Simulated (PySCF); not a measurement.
# GeCl₄: geometry, NMR shifts, spin-spin couplings, electronic excitations and core binding energies

Aim: predict the NMR shifts, spin-spin couplings, electronic excitations and core binding energies of GeCl₄ (`[Cl][Ge]([Cl])([Cl])[Cl]`).

The runs use PySCF 2.14.0, with density-fitted response routines of our own; the level of theory stands in each step. All values are computed, except where a source is named. Atoms are numbered from 0 throughout.

**Measured values to compare with.**

From NIST CCCBDB Release 22 (SRD 101), experimental polarizabilities, for the gas: polarisability 12.49 Å³.

The runs below are set against these values where they give the same quantity.

## Step 1: Starting geometry

5 atoms, charge 0, multiplicity 1; geometry from: GFN2-xTB. The atoms were then displaced at random by about 0.03 Å, so the start is not that level's minimum.

Bonds of the start (Å): Cl0–Ge1 2.13, Ge1–Cl2 2.08, Ge1–Cl3 2.14, Ge1–Cl4 2.10.

## Step 2: Relaxing the molecule at PBE0-D3(BJ)/def2-SVP

Job settings and geometry (Å):

```
{"job": {"xc": "PBE0", "basis": "def2-SVP", "d3": "d3bj", "grid": 1, "shake": 0.03, "kind": "geom"}, "charge": 0, "multiplicity": 1}
Cl    -0.882350    -1.597680    -1.139160
Ge    -0.013810    -0.012030    -0.013570
Cl     2.021310    -0.429260     0.118950
Cl    -0.171870     1.890460    -0.969750
Cl    -0.861190     0.043740     1.907050
```

Run with:

```sh
$ OMP_NUM_THREADS=1 python probes_run.py task.json out
```

This one command runs all jobs of the session in turn.

Standard output:

```text
step   0  E = -3916.28069286  max force = 0.018849
step   1  E = -3916.28248929  max force = 0.003055
step   2  E = -3916.28260573  max force = 0.000652
step   3  E = -3916.28260581  max force = 0.001266
step   4  E = -3916.28259489  max force = 0.001082
step   5  E = -3916.28259433  max force = 0.000446
step   6  E = -3916.28259907  max force = 0.000412
step   7  E = -3916.28260458  max force = 0.000359
optimisation converged
```

It took 35 s on 1 thread of Arm Neoverse V2, shared host; peak memory 0.41 GiB.

Relaxation path:

```tsv
step	energy from step 0 (eV)	largest force component (eV/Å)
0	0.0000	0.9693
1	-0.0489	0.1571
2	-0.0521	0.0335
3	-0.0521	0.0651
4	-0.0518	0.0556
5	-0.0517	0.0229
6	-0.0519	0.0212
7	-0.0520	0.0185
```

Distances of close pairs at the start and the end, largest changes first:

```tsv
bond	before (Å)	after (Å)	change (Å)
Ge1–Cl2	2.082	2.124	+0.042
Ge1–Cl4	2.100	2.124	+0.024
Ge1–Cl3	2.135	2.123	-0.012
Cl0–Ge1	2.130	2.124	-0.006
```

The end geometry stands in the next job.

```tsv
at the end point	value
point group (found at 0.08 Å tolerance)	Td
rotational constants (GHz, main isotopes)	1.207, 1.204, 1.194
dipole moment (D)	0.01
```

## Step 3: Nuclear shieldings: PBE0/pcSseg-1

Job settings and geometry (Å):

```
{"job": {"kind": "nmr", "xc": "PBE0", "basis": "pcSseg-1"}, "charge": 0, "multiplicity": 1}
Cl    -0.919179    -1.607936    -1.072191
Ge     0.018987    -0.019676    -0.020064
Cl     2.106220    -0.383314     0.131497
Cl    -0.307446     1.797328    -1.068814
Cl    -0.806492     0.108828     1.933092
```

With the program's defaults for keys left out, this is: GIAO PBE0/pcSseg-1 NMR shielding, non-relativistic, gas phase.

Standard output:

```text
coarse grid: 32680 points
cycle   1  E = -3916.6738124469  dE = -6.937e-02  |g| = 1.081e+00  |ddm| = 2.562e+00
cycle   2  E = -3916.4856607644  dE =  1.882e-01  |g| = 1.466e+00  |ddm| = 1.908e+00
cycle   3  E = -3916.8094379611  dE = -3.238e-01  |g| = 1.203e-01  |ddm| = 1.293e+00
cycle   4  E = -3916.8128252909  dE = -3.387e-03  |g| = 4.336e-02  |ddm| = 1.643e-01
cycle   5  E = -3916.8133243344  dE = -4.990e-04  |g| = 2.570e-03  |ddm| = 4.574e-02
cycle   6  E = -3916.8133259192  dE = -1.585e-06  |g| = 8.104e-04  |ddm| = 3.272e-03
final grid: 60024 points
cycle   7  E = -3916.8132487784  dE = -1.030e-07  |g| = 6.787e-04  |ddm| = 1.736e-03
cycle   8  E = -3916.8132487950  dE = -1.652e-08  |g| = 6.400e-04  |ddm| = 1.225e-03
cycle   9  E = -3916.8132488570  dE = -6.205e-08  |g| = 1.431e-04  |ddm| = 6.149e-04
cycle  10  E = -3916.8132488603  dE = -3.321e-09  |g| = 5.325e-06  |ddm| = 1.189e-04
cycle  11  E = -3916.8132488603  dE = -2.183e-11  |g| = 1.788e-06  |ddm| = 8.077e-06
converged SCF energy = -3916.8132488603

GIAO shielding tensors (ppm)
atom      isotropic    diamagn.    paramagn.     s11        s22        s33       span
  0 Cl     707.179    1146.990    -439.812    572.597    576.996    971.943    399.346
  1 Ge    1179.960    2753.462   -1573.502   1178.755   1179.541   1181.584      2.829
  2 Cl     707.195    1146.980    -439.785    572.354    576.913    972.316    399.962
  3 Cl     707.782    1147.016    -439.233    573.395    577.786    972.166    398.771
  4 Cl     706.869    1147.031    -440.161    571.930    576.476    972.203    400.273
```

Run time: 15 s. Hardware: 1 thread of Arm Neoverse V2, shared host; peak memory 0.68 GiB.

Shifts follow as δ = σ(reference) − σ, with reference shieldings (ppm) from runs at the same level and on the same kind of geometry: ⁷³Ge GeMe4 1330, ³⁵Cl HCl 943. The references are single molecules in the gas phase. Atoms listed in one row are averaged.

```tsv
atoms	environment	σ (ppm)	δ (ppm)
Cl0, Cl2, Cl3, Cl4	chlorine bonded to Ge	707	236
Ge1	germanium bonded to 4 Cl	1180	150
```

Charges from the same density, by scheme (e):

```tsv
atoms	Mulliken	IAO	Hirshfeld	ESP fit
Cl0, Cl2, Cl3, Cl4	-0.24	-0.25	-0.10	-0.02
Ge1	0.94	0.98	0.42	0.08
```

Mayer bond orders: Cl0–Ge1 1.04, Ge1–Cl2 1.04, Ge1–Cl3 1.04, Ge1–Cl4 1.04.

The fields below are evaluated on a grid from the run's orbitals.

Frontier orbitals at PBE0/pcSseg-1, with the share of their density that lies nearest to each atom:

```tsv
orbital	energy (eV)	lies on
HOMO	-9.78	Cl4 36 %; Cl0, Cl2 about 26 % each; Cl3 12 %
LUMO	-2.47	Ge1 34 %; 4 Cl atoms about 17 % each
```

ELF in a plane through or near 2 of the atoms.

Values, 10 rows by 14 columns:
```
0.00 0.00 0.00 0.00 0.00 0.00 0.00 0.00 0.00 0.00 0.00 0.00 0.00 0.00
0.00 0.00 0.00 0.00 0.00 0.00 0.01 0.20 0.36 0.34 0.19 0.04 0.00 0.00
0.00 0.00 0.00 0.00 0.00 0.00 0.19 0.67 0.87 0.85 0.70 0.33 0.06 0.00
0.00 0.00 0.00 0.00 0.00 0.01 0.23 0.79 0.37 0.75 0.79 0.72 0.23 0.00
0.00 0.00 0.00 0.01 0.04 0.06 0.12 0.49 0.79 0.71 0.89 0.67 0.21 0.00
0.00 0.00 0.18 0.56 0.76 0.73 0.49 0.21 0.18 0.30 0.35 0.16 0.01 0.00
0.00 0.03 0.41 0.83 0.72 0.42 0.73 0.53 0.08 0.02 0.01 0.00 0.00 0.00
0.00 0.01 0.28 0.73 0.84 0.46 0.88 0.70 0.15 0.00 0.00 0.00 0.00 0.00
0.00 0.00 0.03 0.22 0.47 0.63 0.57 0.30 0.02 0.00 0.00 0.00 0.00 0.00
0.00 0.00 0.00 0.00 0.04 0.07 0.05 0.01 0.00 0.00 0.00 0.00 0.00 0.00
```
The map spans 8.0 Å across and 7.8 Å up, centred on the molecule. Atoms in the plane (x, y in Å): Cl0 (-1.1, -1.3), Cl2 (1.2, 1.3).

On the surface of density 0.002 e/bohr³ the electrostatic potential runs, from the 1st to the 99th percentile, from -0.04 V near Cl4 to 1.28 V near Ge1.

## Step 4: Spin-spin couplings: B3LYP/pcSseg-1+pcJ-1

Job settings and geometry (Å):

```
{"job": {"kind": "j", "xc": "B3LYP", "basis": "pcJ-1"}, "charge": 0, "multiplicity": 1}
Cl    -0.919179    -1.607936    -1.072191
Ge     0.018987    -0.019676    -0.020064
Cl     2.106220    -0.383314     0.131497
Cl    -0.307446     1.797328    -1.068814
Cl    -0.806492     0.108828     1.933092
```

Level: B3LYP/pcJ-1 Ge:pcSseg-1 indirect spin-spin coupling, non-relativistic, gas phase.

Standard output:

```text
coarse grid: 32680 points
cycle   1  E = -3906.0799424964  dE = -3.563e+01  |g| = 1.237e+00  |ddm| = 2.558e+00
cycle   2  E = -3905.8016211676  dE =  2.783e-01  |g| = 1.697e+00  |ddm| = 2.154e+00
cycle   3  E = -3906.2379016932  dE = -4.363e-01  |g| = 1.845e-01  |ddm| = 1.544e+00
cycle   4  E = -3906.2453623614  dE = -7.461e-03  |g| = 7.483e-02  |ddm| = 2.635e-01
cycle   5  E = -3906.2468813878  dE = -1.519e-03  |g| = 4.203e-03  |ddm| = 7.772e-02
cycle   6  E = -3906.2468847208  dE = -3.333e-06  |g| = 1.773e-03  |ddm| = 4.954e-03
final grid: 60024 points
cycle   7  E = -3906.2467461984  dE = -1.326e-07  |g| = 1.612e-03  |ddm| = 3.008e-03
cycle   8  E = -3906.2467460850  dE =  1.135e-07  |g| = 1.765e-03  |ddm| = 2.876e-03
cycle   9  E = -3906.2467466235  dE = -5.385e-07  |g| = 4.036e-04  |ddm| = 1.721e-03
cycle  10  E = -3906.2467466502  dE = -2.670e-08  |g| = 9.289e-06  |ddm| = 3.282e-04
cycle  11  E = -3906.2467466502  dE = -2.092e-11  |g| = 3.380e-06  |ddm| = 8.682e-06
converged SCF energy = -3906.2467466502
```

Wall time 6.7 s (1 thread of Arm Neoverse V2, shared host); peak memory 0.58 GiB.

The total energy is high because this basis is made for couplings, not for energies.

**What went wrong.** The molecule has no pair of nuclei on the program's list of magnetic isotopes, so there is nothing to couple.

## Step 5: TDDFT and polarisability: B3LYP/def2-SVPD

Job settings and geometry (Å):

```
{"job": {"kind": "uv", "xc": "B3LYP", "basis": "def2-SVPD", "ip": true}, "charge": 0, "multiplicity": 1}
Cl    -0.919179    -1.607936    -1.072191
Ge     0.018987    -0.019676    -0.020064
Cl     2.106220    -0.383314     0.131497
Cl    -0.307446     1.797328    -1.068814
Cl    -0.806492     0.108828     1.933092
```

With the program's defaults for keys left out, this is: TDDFT B3LYP/def2-SVPD, vertical, gas phase, core orbitals frozen in the response.

Standard output:

```text
coarse grid: 32680 points
cycle   1  E = -3917.1544564766  dE = -5.050e-02  |g| = 7.035e-01  |ddm| = 2.994e+00
cycle   2  E = -3916.9875792747  dE =  1.669e-01  |g| = 1.145e+00  |ddm| = 2.131e+00
cycle   3  E = -3917.2542214353  dE = -2.666e-01  |g| = 6.280e-02  |ddm| = 1.334e+00
cycle   4  E = -3917.2550560082  dE = -8.346e-04  |g| = 2.401e-02  |ddm| = 8.302e-02
cycle   5  E = -3917.2552311565  dE = -1.751e-04  |g| = 2.292e-03  |ddm| = 3.262e-02
cycle   6  E = -3917.2552326007  dE = -1.444e-06  |g| = 4.779e-04  |ddm| = 3.420e-03
final grid: 60024 points
cycle   7  E = -3917.2551890692  dE = -4.892e-08  |g| = 4.456e-04  |ddm| = 2.128e-03
cycle   8  E = -3917.2551890696  dE = -3.774e-10  |g| = 4.621e-04  |ddm| = 9.178e-04
cycle   9  E = -3917.2551890997  dE = -3.014e-08  |g| = 7.883e-05  |ddm| = 4.672e-04
cycle  10  E = -3917.2551891012  dE = -1.488e-09  |g| = 5.846e-06  |ddm| = 1.030e-04
cycle  11  E = -3917.2551891012  dE =  5.457e-12  |g| = 1.790e-06  |ddm| = 1.023e-05
converged SCF energy = -3917.2551891012

Static polarisability (au): isotropic 84.362, principal 84.052 84.446 84.587

Singlet excitations
state   eV       nm        f      main configurations
  1   5.4740    226.5   0.00000   H->L 0.99
  2   5.4799    226.3   0.00001   H-1->L 0.99
  3   5.4820    226.2   0.00000   H-2->L 0.99
  4   6.1694    201.0   0.05920   H-3->L 0.96
  5   6.1741    200.8   0.05966   H-4->L 0.96
  6   6.1759    200.8   0.05974   H-5->L 0.97
  7   6.2239    199.2   0.00002   H-6->L 0.99
  8   6.2398    198.7   0.00005   H-7->L 0.99
  9   8.0818    153.4   0.00000   H->L+1 0.65, H-1->L+2 0.13
 10   8.1280    152.5   0.00149   H-1->L+1 0.75

Triplet excitations (Tamm-Dancoff, eV): 5.1261 5.1320 5.1341 5.6060
Vertical ionisation energy (delta-SCF) = 11.5198 eV
Vertical electron affinity (delta-SCF) = 1.0048 eV
```

It took 48 s on 1 thread of Arm Neoverse V2, shared host; peak memory 0.61 GiB.

The orbitals next to the gap, with their largest atomic shares:

```tsv
orbital	eV	atoms
HOMO−3	-10.01	Cl2 25 %, Cl3 24 %, Cl4 22 %
HOMO−2	-9.47	Cl3 33 %, Cl2 29 %, Cl4 24 %
HOMO−1	-9.47	Cl0 32 %, Cl3 28 %, Cl2 22 %
HOMO	-9.46	Cl4 35 %, Cl0 28 %, Cl2 24 %
LUMO	-2.90	Ge1 21 %, Cl3 20 %, Cl2 20 %
LUMO+1	-0.26	Ge1 34 %, Cl4 17 %, Cl0 17 %
LUMO+2	-0.23	Ge1 34 %, Cl0 18 %, Cl2 17 %
```

With each of the 10 states as a Gaussian band of 0.4 eV half-width at 1/e, the curve within the window shown has maxima at 201 nm (ε 7,200) L/(mol cm). Beyond the last state computed it falls off for lack of states. The curve at chosen wavelengths:

(nm, ε (L/mol/cm)): (147, 34), (151, 58), (156, 49), (160, 24), (164, 8), (168, 3), (173, 16), (177, 101), (181, 428), (186, 1626), (190, 3386), (194, 5431), (198, 6913), (203, 7023), (207, 5817), (211, 4119), (215, 2538), (220, 1167), (224, 556), (228, 241), (233, 76), (237, 28), (241, 10), (245, 3), (250, 1), (254, 0)

Leading natural transition orbitals of singlet state 6: the hole lies on Cl0, Cl2, Cl4 about 26 % each; Cl3 17 %; the particle on Ge1 32 %; 4 Cl atoms about 17 % each.

Leading natural transition orbitals of singlet state 1: the hole lies on Cl4 35 %; Cl0, Cl2 about 26 % each; Cl3 13 %; the particle on Ge1 32 %; 4 Cl atoms about 17 % each.

Ground-state properties from the same run:

```tsv
property	computed	measured
dipole moment (D)	0.01	–
polarisability (Å³)	12.50	12.49
HOMO–LUMO gap (eV)	6.56	–
−ε(HOMO) (eV)	9.46	–
```

Measured: gas; NIST CCCBDB Release 22 (SRD 101), experimental polarizabilities.

## Step 6: NMR shieldings: CAM-B3LYP/pcSseg-2

Job settings and geometry (Å):

```
{"job": {"kind": "nmr", "xc": "CAM-B3LYP", "basis": "pcSseg-2", "pop": false}, "charge": 0, "multiplicity": 1}
Cl    -0.919179    -1.607936    -1.072191
Ge     0.018987    -0.019676    -0.020064
Cl     2.106220    -0.383314     0.131497
Cl    -0.307446     1.797328    -1.068814
Cl    -0.806492     0.108828     1.933092
```

With the program's defaults for keys left out, this is: GIAO CAM-B3LYP/pcSseg-2 NMR shielding, non-relativistic, gas phase.

Standard output:

```text
coarse grid: 32680 points
cycle   1  E = -3918.1379192216  dE = -1.076e-01  |g| = 1.268e+00  |ddm| = 2.036e+00
cycle   2  E = -3918.0168012894  dE =  1.211e-01  |g| = 1.661e+00  |ddm| = 1.310e+00
cycle   3  E = -3918.2961587587  dE = -2.794e-01  |g| = 6.462e-02  |ddm| = 7.514e-01
cycle   4  E = -3918.2965775344  dE = -4.188e-04  |g| = 1.102e-02  |ddm| = 3.368e-02
cycle   5  E = -3918.2966037918  dE = -2.626e-05  |g| = 4.065e-03  |ddm| = 1.260e-02
cycle   6  E = -3918.2966067956  dE = -3.004e-06  |g| = 8.024e-04  |ddm| = 3.486e-03
final grid: 60024 points
cycle   7  E = -3918.2965785326  dE = -1.724e-07  |g| = 1.051e-03  |ddm| = 1.729e-03
cycle   8  E = -3918.2965784251  dE =  1.075e-07  |g| = 1.485e-03  |ddm| = 1.516e-03
cycle   9  E = -3918.2965787400  dE = -3.149e-07  |g| = 1.072e-04  |ddm| = 7.567e-04
cycle  10  E = -3918.2965787420  dE = -1.993e-09  |g| = 2.153e-05  |ddm| = 7.592e-05
cycle  11  E = -3918.2965787422  dE = -2.219e-10  |g| = 5.569e-06  |ddm| = 3.830e-05
converged SCF energy = -3918.2965787422

GIAO shielding tensors (ppm)
atom      isotropic    diamagn.    paramagn.     s11        s22        s33       span
  0 Cl     721.713    1147.667    -425.954    586.147    590.689    988.301    402.155
  1 Ge    1186.619    2754.944   -1568.325   1185.483   1186.212   1188.162      2.679
  2 Cl     721.735    1147.655    -425.920    585.943    590.598    988.663    402.719
  3 Cl     722.347    1147.694    -425.347    586.993    591.531    988.516    401.523
  4 Cl     721.383    1147.714    -426.331    585.434    590.158    988.556    403.122
```

Run time: 39 s. Hardware: 1 thread of Arm Neoverse V2, shared host; peak memory 1.1 GiB.

In short: δ Cl0 213, Ge1 127 ppm (means over like atoms).

## Step 7: Core-electron binding energies: SCAN, X2C

Job settings and geometry (Å):

```
{"job": {"kind": "xps"}, "charge": 0, "multiplicity": 1}
Cl    -0.919179    -1.607936    -1.072191
Ge     0.018987    -0.019676    -0.020064
Cl     2.106220    -0.383314     0.131497
Cl    -0.307446     1.797328    -1.068814
Cl    -0.806492     0.108828     1.933092
```

Method: delta-SCF UKS SCAN, pcX-2 on the ionised atom, pcseg-1 elsewhere, spin-free X2C.

Standard output:

```text
ground state, core basis on atom 0 (Cl), 141 functions
  cycle   1  E = -3940.20466751  |g| = 5.17e-01
  cycle   2  E = -3940.06266276  |g| = 8.86e-01
  cycle   3  E = -3940.27728656  |g| = 8.22e-02
  cycle   4  E = -3940.27899701  |g| = 2.41e-02
  cycle   5  E = -3940.27913365  |g| = 4.85e-03
  cycle   6  E = -3940.27913703  |g| = 3.42e-03
  cycle   7  E = -3940.27914525  |g| = 4.37e-04
  E(ground) = -3940.41065074 Eh
hole in Cl 1s of atom 0
  cycle   1  E = -3835.04232605  |g| = 5.47e+00
  cycle   2  E = -3835.42038958  |g| = 2.20e+00
  cycle   3  E = -3835.82301832  |g| = 9.12e-01
  cycle   4  E = -3836.19104539  |g| = 4.17e-01
  cycle   5  E = -3836.28286505  |g| = 1.72e-01
  cycle   6  E = -3836.29850050  |g| = 3.65e-02
  cycle   7  E = -3836.29908995  |g| = 1.09e-02
  cycle   8  E = -3836.29914806  |g| = 1.98e-03
  cycle   9  E = -3836.29914784  |g| = 4.26e-04
  E(ion) = -3836.43714776 Eh   <S^2> = 0.7522   hole on atom = 1.000   binding energy = 2829.263 eV
hole in Cl 2p of atom 0
  cycle   1  E = -3932.17863819  |g| = 1.70e+00
  cycle   2  E = -3932.07639591  |g| = 1.32e+00
  cycle   3  E = -3932.53571388  |g| = 4.22e-01
  cycle   4  E = -3932.62994875  |g| = 2.10e-01
  cycle   5  E = -3932.65366055  |g| = 5.39e-02
  cycle   6  E = -3932.65517452  |g| = 1.00e-02
  cycle   7  E = -3932.65521792  |g| = 2.71e-03
  cycle   8  E = -3932.65522564  |g| = 5.15e-04
  cycle   9  E = -3932.65522222  |g| = 1.83e-04
  E(ion) = -3932.79405877 Eh   <S^2> = 0.7523   hole on atom = 1.001   binding energy = 207.258 eV
  2p3/2 = 206.668 eV   2p1/2 = 208.322 eV
```

It took 6.9 s on 1 thread of Arm Neoverse V2, shared host; peak memory 0.44 GiB.

The holes in one table. −ε is the ground-state orbital energy:

```tsv
hole	stands for	environment	ΔSCF (eV; 2p as the shell's mean)	−ε (eV)	⟨S²⟩
Cl1s on Cl0	Cl0, Cl2, Cl3, Cl4	chlorine bonded to Ge	2829.26	2764.6	0.752
Cl2p on Cl0	Cl0, Cl2, Cl3, Cl4	chlorine bonded to Ge	207.22	194.4	0.752
```

Each hole run stands for the others of its class of like atoms.

With the spin-orbit splitting: Cl0 2p3/2 206.67, 2p1/2 208.32 eV. The table gives each 2p level as the mean over the whole 2p shell (two parts 2p3/2, one part 2p1/2), which differs a little from the single hole in the log.

## Step 8: Side by side: NMR shifts

Shifts (ppm), means over like atoms, with basis size and wall time:

```tsv
run	Cl0	Ge1	functions	time
PBE0/pcSseg-1	236	150	137	15 s
CAM-B3LYP/pcSseg-2	213	127	235	39 s
```

## Step 9: Outcome

| quantity | value |
| --- | --- |
| rotational constants (main isotopes) | 1.21, 1.20, 1.19 GHz |
| ³⁵Cl shifts against HCl (PBE0/pcSseg-1, means over atoms taken as alike) | 236 ppm |
| ⁷³Ge shifts against GeMe4 (PBE0/pcSseg-1) | 150 ppm |
| surface potential, 1st and 99th percentile | -0.04 V and 1.28 V |
| lowest singlet (B3LYP/def2-SVPD) | 5.47 eV (226 nm), f = 0.000 |
| brightest single state of those computed | state 6, 6.18 eV, f = 0.060 |
| lowest triplet | 5.13 eV |
| vertical ionisation energy (ΔSCF) | 11.52 eV |
| vertical electron affinity (ΔSCF) | 1.00 eV |
| Cl1s binding energies, SCAN/pcX-2 | Cl0 2829.26 eV |
| Cl2p binding energies, SCAN/pcX-2 | Cl0 207.22 eV |
| range of the shift of Ge1 | 127 to 150 ppm |
| property runs in this session | 5, of which 1 failed and 0 gave unsound results |

The start was shaken at random, so part of the energy gained undoes that. Relaxing lowered the energy by 0.052 eV in 7 steps; the close pair that moved most is Ge1–Cl2, from 2.082 to 2.124 Å. No frequency check was run at this level, so the end point may be a saddle. At PBE0/pcSseg-1: Shielding is most anisotropic at Cl0, Cl2, Cl3, Cl4 (span 400 ppm, paramagnetic term -440 ppm). The first singlet state (HOMO→LUMO 0.99) lies at 5.47 eV and is dark; of the 10 states computed, the strongest absorption comes from states 4 to 6 together at 6.18 eV. The lowest triplet lies 0.35 eV below the lowest singlet (triplets in Tamm-Dancoff, singlets in full TDDFT). ΔSCF puts the ionisation energy at 11.52 eV, 2.06 eV above −ε(HOMO). The polarisability is 0 % above the measured 12.49 Å³. In ppm, Ge1 moves most: its shift spreads over 24 ppm, from 127 (CAM-B3LYP/pcSseg-2) to 150 (PBE0/pcSseg-1). Most of that comes from the computed reference, not from the atom's own shielding. Spin-orbit coupling is left out, which matters for shieldings and couplings at and beside the heavy atoms.
